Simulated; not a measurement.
# C₂H₆BrGaS: a spread of methods and bases

Aim: run C₂H₆BrGaS under a spread of inputs, and see what each costs and gives.

Method: the settings change from run to run; program: unnamed code, Gaussian basis.

## 1. The geometry

An earlier PBE0-D4 in a triple-zeta def2 set relaxation fixed the geometry.

11 atoms, charge 0, spin multiplicity 1.

Atoms are counted from 1 here; the program's logs count them from 0.

Bond lengths: C1–C2 1.523 Å, C1–H6 1.093 Å, C1–H7 1.093 Å, C1–H8 1.094 Å, C2–Ga3 1.961 Å, C2–H9 1.094 Å, C2–H10 1.094 Å, Ga3–S4 2.198 Å, Ga3–Br5 2.302 Å, S4–H11 1.343 Å. Angles: C2–C1–H6 111.8°, C2–C1–H7 111.8°, C2–C1–H8 111.2°, H6–C1–H7 107.2°, H6–C1–H8 107.3°, H7–C1–H8 107.3°, C1–C2–Ga3 114.0°, C1–C2–H9 111.6°, C1–C2–H10 111.6°, Ga3–C2–H9 106.7°, Ga3–C2–H10 106.7°, H9–C2–H10 105.9°, C2–Ga3–S4 123.5°, C2–Ga3–Br5 121.3°, S4–Ga3–Br5 115.2°, Ga3–S4–H11 93.4°.

## 2. LC-wPBE/aug-pcseg-2

Set apart from the defaults: multiplicity 3, a grid of angular degree 23.

in.yaml

```yaml
crystal:
  periodic: [false, false, false]
  atoms:
    - {symbol: C, position_ang: [-1.160232, 0.506860, 1.051048]}
    - {symbol: C, position_ang: [-0.245652, 0.980013, -0.071013]}
    - {symbol: Ga, position_ang: [0.903871, -0.426907, -0.808577]}
    - {symbol: S, position_ang: [0.890962, -2.504636, -0.090056]}
    - {symbol: Br, position_ang: [2.380967, 0.011385, -2.518976]}
    - {symbol: H, position_ang: [-1.836222, -0.284071, 0.717630]}
    - {symbol: H, position_ang: [-0.593526, 0.111405, 1.897319]}
    - {symbol: H, position_ang: [-1.778938, 1.326068, 1.428095]}
    - {symbol: H, position_ang: [-0.816613, 1.390736, -0.909304]}
    - {symbol: H, position_ang: [0.417088, 1.784425, 0.262312]}
    - {symbol: H, position_ang: [1.838284, -2.895289, -0.958479]}
basis:
  gaussian: {orbitals: aug-pcseg-2, final_grid: {core_spheres: 8, valence_spheres: 7, degree: 23}}
magnetization: {spin_polarized: true, initial_magnetization: 2}
hamiltonian: {xc: {name: LC-wPBE}}
output: {forces: true}
```

Run with:

```console
> dft run in.yaml --threads 4 --pin off --events-out ev --progress --plain --max-ram 10444MiB
```

Output, shortened:

```text
Functional definition: LC-wPBE
  name "LC-wPBE"
  cite "Vydrov & Scuseria, J. Chem. Phys. 125, 234109 (2006) doi:10.1063/1.2409292"
  cite "Heyd & Scuseria, J. Chem. Phys. 120, 7274 (2004) doi:10.1063/1.1668634"
  cite "Ernzerhof & Perdew, J. Chem. Phys. 109, 3313 (1998) doi:10.1063/1.476928"
  cite "Perdew, Burke & Ernzerhof, Phys. Rev. Lett. 77, 3865 (1996) doi:10.1103/PhysRevLett.77.3865"
  parent pbe
[...]
1972 factors; their error is unknown
970 factors; integrals over basis functions are off by at most 3.5e-5 eV
[...]
mean field -135412.52603283 eV, -4976.3185457997 hartree, gradient 1.2e-6 eV, S^2 2.017369; 6 other end points of the search recorded, 0 dependent functions left out
[...]
reference -135412.52603284 eV, -4976.3185458001 hartree; 51, 49 occupied and 347, 349 virtual orbitals, 1972 factors
Total energy: -135412.52603284 eV, -4976.3185458001 hartree
Atom 0 at    -1.160232     0.506860     1.051048 Å, force    -0.024363     0.114991    -0.013826 eV/Å
Atom 1 at    -0.245652     0.980013    -0.071013 Å, force     0.013390    -0.035802    -0.002932 eV/Å
Atom 2 at     0.903871    -0.426907    -0.808577 Å, force    -0.131626     2.594858    -0.735323 eV/Å
Atom 3 at     0.890962    -2.504636    -0.090056 Å, force     0.103587    -2.028384     0.575977 eV/Å
Atom 4 at     2.380967     0.011385    -2.518976 Å, force     0.106711    -0.336596    -0.000429 eV/Å
Atom 5 at    -1.836222    -0.284071     0.717630 Å, force     0.004813     0.054588    -0.024277 eV/Å
Atom 6 at    -0.593526     0.111405     1.897319 Å, force     0.005347     0.055306    -0.022785 eV/Å
Atom 7 at    -1.778938     1.326068     1.428095 Å, force     0.025260    -0.078824     0.000564 eV/Å
Atom 8 at    -0.816613     1.390736    -0.909304 Å, force    -0.024808    -0.106847     0.159877 eV/Å
Atom 9 at     0.417088     1.784425     0.262312 Å, force    -0.118047    -0.136187     0.071762 eV/Å
Atom 10 at     1.838284    -2.895289    -0.958479 Å, force     0.039734    -0.097103    -0.008608 eV/Å
Dipole moment:    -0.242058    -0.842138     0.540935 e Å
```

It took 2.1 min on 4 threads of Arm Neoverse V1, shared host; peak memory 3.8 GiB.

Largest force 2.700 eV/Å, dipole 4.95 D, ⟨S²⟩ 2.017.

## 3. wB97X-V/def2-SVPD

Set apart from the defaults: coordinates scaled by 1.12.

in.yaml

```yaml
crystal:
  periodic: [false, false, false]
  atoms:
    - {symbol: C, position_ang: [-1.299459, 0.567683, 1.177174]}
    - {symbol: C, position_ang: [-0.275130, 1.097615, -0.079534]}
    - {symbol: Ga, position_ang: [1.012336, -0.478136, -0.905607]}
    - {symbol: S, position_ang: [0.997878, -2.805192, -0.100862]}
    - {symbol: Br, position_ang: [2.666683, 0.012751, -2.821253]}
    - {symbol: H, position_ang: [-2.056569, -0.318159, 0.803745]}
    - {symbol: H, position_ang: [-0.664749, 0.124774, 2.124997]}
    - {symbol: H, position_ang: [-1.992411, 1.485196, 1.599467]}
    - {symbol: H, position_ang: [-0.914607, 1.557625, -1.018421]}
    - {symbol: H, position_ang: [0.467139, 1.998556, 0.293790]}
    - {symbol: H, position_ang: [2.058878, -3.242724, -1.073496]}
basis:
  gaussian: {orbitals: def2-SVPD}
hamiltonian: {xc: {name: wB97X-V}}
output: {forces: true}
```

Launched as before.

Output, shortened:

```text
Functional definition: wB97X-V
  name "wB97X-V"
  cite "Mardirossian & Head-Gordon, Phys. Chem. Chem. Phys. 16, 9904 (2014) doi:10.1039/C3CP54374A"
  cite "Becke, J. Chem. Phys. 107, 8554 (1997) doi:10.1063/1.475007"
  cite "Vydrov & Van Voorhis, J. Chem. Phys. 133, 244103 (2010) doi:10.1063/1.3521275"
[...]
      + integral(e_c_pw_opposite_spin*poly(b97_u_opposite, cos0, cos1)) + vv10(b, c)
1886 factors; integrals over basis functions are off by at most 7.3e-4 eV
621 factors; integrals over basis functions are off by at most 3.0e-5 eV
[...]
mean field -135398.70942525 eV, -4975.8107948364 hartree, gradient 5.2e-5 eV, S^2 0.000000; 0 other end points of the search recorded, 0 dependent functions left out
[...]
reference -135398.70942204 eV, -4975.8107947186 hartree; 50, 50 occupied and 144, 144 virtual orbitals, 1886 factors
Total energy: -135398.70942204 eV, -4975.8107947186 hartree
[...]
Atom 1 at    -0.275130     1.097615    -0.079534 Å, force    -0.413307     0.790640     0.168981 eV/Å
Atom 2 at     1.012336    -0.478136    -0.905607 Å, force    -0.111375    -0.096907     0.149095 eV/Å
Atom 3 at     0.997878    -2.805192    -0.100862 Å, force     2.052621     1.335973    -2.621943 eV/Å
Atom 4 at     2.666683     0.012751    -2.821253 Å, force    -1.422600    -0.436557     1.652408 eV/Å
Atom 5 at    -2.056569    -0.318159     0.803745 Å, force     1.938679     2.210263     0.799243 eV/Å
Atom 6 at    -0.664749     0.124774     2.124997 Å, force    -1.458115     1.129536    -2.425013 eV/Å
Atom 7 at    -1.992411     1.485196     1.599467 Å, force     1.799769    -2.174911    -1.166334 eV/Å
Atom 8 at    -0.914607     1.557625    -1.018421 Å, force     1.506813    -1.219820     2.326792 eV/Å
Atom 9 at     0.467139     1.998556     0.293790 Å, force    -1.814084    -2.279387    -0.826891 eV/Å
Atom 10 at     2.058878    -3.242724    -1.073496 Å, force    -2.032721     0.895342     1.844021 eV/Å
Dipole moment:    -0.428273     0.273853     0.359828 e Å
```

It took 17 s on 4 threads of Arm Neoverse V1, shared host; peak memory 0.99 GiB.

Largest force 3.588 eV/Å, dipole 2.99 D.

## 4. revPBE0/cc-pVTZ

Options: D3(BJ) with three-body dispersion.

in.yaml

```yaml
crystal:
  periodic: [false, false, false]
  atoms:
    - {symbol: C, position_ang: [-1.160232, 0.506860, 1.051048]}
    - {symbol: C, position_ang: [-0.245652, 0.980013, -0.071013]}
    - {symbol: Ga, position_ang: [0.903871, -0.426907, -0.808577]}
    - {symbol: S, position_ang: [0.890962, -2.504636, -0.090056]}
    - {symbol: Br, position_ang: [2.380967, 0.011385, -2.518976]}
    - {symbol: H, position_ang: [-1.836222, -0.284071, 0.717630]}
    - {symbol: H, position_ang: [-0.593526, 0.111405, 1.897319]}
    - {symbol: H, position_ang: [-1.778938, 1.326068, 1.428095]}
    - {symbol: H, position_ang: [-0.816613, 1.390736, -0.909304]}
    - {symbol: H, position_ang: [0.417088, 1.784425, 0.262312]}
    - {symbol: H, position_ang: [1.838284, -2.895289, -0.958479]}
basis:
  gaussian: {orbitals: cc-pVTZ}
hamiltonian: {xc: {name: revPBE0}, dispersion: d3bjatm}
```

Launched as before.

Output, shortened:

```text
Functional definition: revPBE0
  name "revPBE0"
  cite "Zhang & Yang, Phys. Rev. Lett. 80, 890 (1998) doi:10.1103/PhysRevLett.80.890"
  cite "Adamo & Barone, J. Chem. Phys. 110, 6158 (1999) doi:10.1063/1.478522"
  cite "Perdew, Burke & Ernzerhof, Phys. Rev. Lett. 77, 3865 (1996) doi:10.1103/PhysRevLett.77.3865"
[...]
1803 factors; their error is unknown
[...]
mean field -135427.06384836 eV, -4976.8528006663 hartree, gradient 1.4e-5 eV, S^2 0.000000; 0 other end points of the search recorded, 0 dependent functions left out
reference -135427.06388819 eV, -4976.8528021300 hartree; 50, 50 occupied and 214, 214 virtual orbitals, 1803 factors
Total energy: -135427.63406571 eV, -4976.8737557676 hartree
```

It took 6 s on 4 threads of Arm Neoverse V1, shared host; peak memory 0.88 GiB.

## 5. PBE0/6-31G*

Set apart from the defaults: multiplicity 3, atoms shaken by 0.15 Å.

in.yaml

```yaml
crystal:
  periodic: [false, false, false]
  atoms:
    - {symbol: C, position_ang: [-1.171418, 0.500458, 1.303500]}
    - {symbol: C, position_ang: [-0.179431, 0.951480, -0.096427]}
    - {symbol: Ga, position_ang: [1.010372, -0.563107, -0.540558]}
    - {symbol: S, position_ang: [0.941883, -2.497762, 0.003741]}
    - {symbol: Br, position_ang: [2.514794, 0.020217, -2.380896]}
    - {symbol: H, position_ang: [-2.004723, -0.151268, 0.907777]}
    - {symbol: H, position_ang: [-0.823399, -0.006670, 1.819173]}
    - {symbol: H, position_ang: [-1.681932, 1.353277, 1.437677]}
    - {symbol: H, position_ang: [-0.958115, 1.323559, -0.762524]}
    - {symbol: H, position_ang: [0.721623, 1.584158, 0.254829]}
    - {symbol: H, position_ang: [1.708065, -2.676497, -0.876536]}
basis:
  gaussian: {orbitals: "6-31G*"}
magnetization: {spin_polarized: true, initial_magnetization: 2}
hamiltonian: {xc: {name: PBE0}}
output: {forces: true}
```

Launched as before.

Output, shortened:

```text
Functional definition: PBE0
  name "PBE0"
  cite "Adamo & Barone, J. Chem. Phys. 110, 6158 (1999) doi:10.1063/1.478522"
  cite "Perdew, Burke & Ernzerhof, Phys. Rev. Lett. 77, 3865 (1996) doi:10.1103/PhysRevLett.77.3865"
  parent pbe
[...]
1289 factors; integrals over basis functions are off by at most 4.9e-4 eV
[...]
mean field -135387.13676983 eV, -4975.3855075939 hartree, gradient 1.0e-5 eV, S^2 2.008904; 7 other end points of the search recorded, 0 dependent functions left out
[...]
reference -135387.13680616 eV, -4975.3855089292 hartree; 51, 49 occupied and 80, 82 virtual orbitals, 1289 factors
Total energy: -135387.13680616 eV, -4975.3855089292 hartree
Atom 0 at    -1.171418     0.500458     1.303500 Å, force    -8.909113    10.794420   -21.141169 eV/Å
Atom 1 at    -0.179431     0.951480    -0.096427 Å, force    -2.651947     0.885331     3.691665 eV/Å
Atom 2 at     1.010372    -0.563107    -0.540558 Å, force     3.070635     3.813104     0.266188 eV/Å
Atom 3 at     0.941883    -2.497762     0.003741 Å, force    -5.551623    -3.818007     5.854273 eV/Å
Atom 4 at     2.514794     0.020217    -2.380896 Å, force    -0.462753     0.059862    -0.549155 eV/Å
Atom 5 at    -2.004723    -0.151268     0.907777 Å, force     0.704104     0.451730    -0.247320 eV/Å
Atom 6 at    -0.823399    -0.006670     1.819173 Å, force    11.503137   -14.248519    17.043820 eV/Å
Atom 7 at    -1.681932     1.353277     1.437677 Å, force    -1.216475     3.540614     1.726089 eV/Å
Atom 8 at    -0.958115     1.323559    -0.762524 Å, force     0.501174     0.603092    -0.495752 eV/Å
Atom 9 at     0.721623     1.584158     0.254829 Å, force    -1.631031    -0.633953    -0.989167 eV/Å
Atom 10 at     1.708065    -2.676497    -0.876536 Å, force     4.643892    -1.447674    -5.159472 eV/Å
Dipole moment:    -0.756573     0.235821     0.162387 e Å
```

It took 15 s on 4 threads of Arm Neoverse V1, shared host.

Largest force 25.354 eV/Å, dipole 3.89 D, ⟨S²⟩ 2.009.

## 6. B3LYP/def2-TZVPD

Options: atoms shaken by 0.15 Å, density fitting with def2-universal-jkfit, D4 dispersion.

in.yaml

```yaml
crystal:
  periodic: [false, false, false]
  atoms:
    - {symbol: C, position_ang: [-1.278592, 0.579309, 1.064490]}
    - {symbol: C, position_ang: [-0.209611, 0.807705, 0.027405]}
    - {symbol: Ga, position_ang: [0.871685, -0.122915, -0.730167]}
    - {symbol: S, position_ang: [0.877532, -2.672729, 0.039079]}
    - {symbol: Br, position_ang: [2.575062, -0.031601, -2.308208]}
    - {symbol: H, position_ang: [-1.930290, -0.255250, 0.482943]}
    - {symbol: H, position_ang: [-0.612245, 0.096847, 1.747474]}
    - {symbol: H, position_ang: [-1.618491, 1.747855, 1.537016]}
    - {symbol: H, position_ang: [-0.618855, 1.599979, -0.874301]}
    - {symbol: H, position_ang: [0.417213, 1.784110, 0.113790]}
    - {symbol: H, position_ang: [1.828833, -2.929485, -1.082810]}
basis:
  gaussian: {orbitals: def2-TZVPD, fitting: {mean_field: def2-universal-jkfit}}
hamiltonian: {xc: {name: B3LYP}, dispersion: d4}
output: {forces: true}
```

Same command.

Output, shortened:

```text
Functional definition: B3LYP
  name "B3LYP"
  cite "Stephens, Devlin, Chabalowski & Frisch, J. Phys. Chem. 98, 11623 (1994) doi:10.1021/j100096a001"
  cite "Becke, Phys. Rev. A 38, 3098 (1988) doi:10.1103/PhysRevA.38.3098"
  cite "Lee, Yang & Parr, Phys. Rev. B 37, 785 (1988) doi:10.1103/PhysRevB.37.785"
  cite "Vosko, Wilk & Nusair, Can. J. Phys. 58, 1200 (1980) doi:10.1139/p80-159"
[...]
918 factors; integrals over basis functions are off by at most 7.9e-1 eV
[...]
mean field -135433.67458687 eV, -4977.0957408257 hartree, gradient 7.1e-5 eV, S^2 0.000000; 0 other end points of the search recorded, 0 dependent functions left out
[...]
reference -135433.67493499 eV, -4977.0957536187 hartree; 50, 50 occupied and 235, 235 virtual orbitals, 918 factors
Total energy: -135434.14753681 eV, -4977.1131214153 hartree
Atom 0 at    -1.278592     0.579309     1.064490 Å, force    -0.037863     1.076772    -0.974052 eV/Å
Atom 1 at    -0.209611     0.807705     0.027405 Å, force    -6.341904    11.774758     0.608169 eV/Å
Atom 2 at     0.871685    -0.122915    -0.730167 Å, force     7.181584    -9.228296    -4.387717 eV/Å
Atom 3 at     0.877532    -2.672729     0.039079 Å, force     1.659733     1.606416    -2.629223 eV/Å
Atom 4 at     2.575062    -0.031601    -2.308208 Å, force    -0.406726     0.298052     0.272786 eV/Å
Atom 5 at    -1.930290    -0.255250     0.482943 Å, force     0.393843     2.378093     2.241640 eV/Å
Atom 6 at    -0.612245     0.096847     1.747474 Å, force    -0.794969    -0.602404     1.624427 eV/Å
Atom 7 at    -1.618491     1.747855     1.537016 Å, force     0.178309    -4.032275    -1.483976 eV/Å
Atom 8 at    -0.618855     1.599979    -0.874301 Å, force     0.001154    -2.450573     1.166954 eV/Å
Atom 9 at     0.417213     1.784110     0.113790 Å, force    -0.165824    -1.179990     1.524878 eV/Å
Atom 10 at     1.828833    -2.929485    -1.082810 Å, force    -1.667337     0.359447     2.036115 eV/Å
Dipole moment:    -0.379562     0.961354     0.086260 e Å
```

Wall time 8.5 s (4 threads of Arm Neoverse V1, shared host); peak memory 0.76 GiB.

Largest force 13.388 eV/Å, dipole 4.98 D.

[end of part 1 of 2]
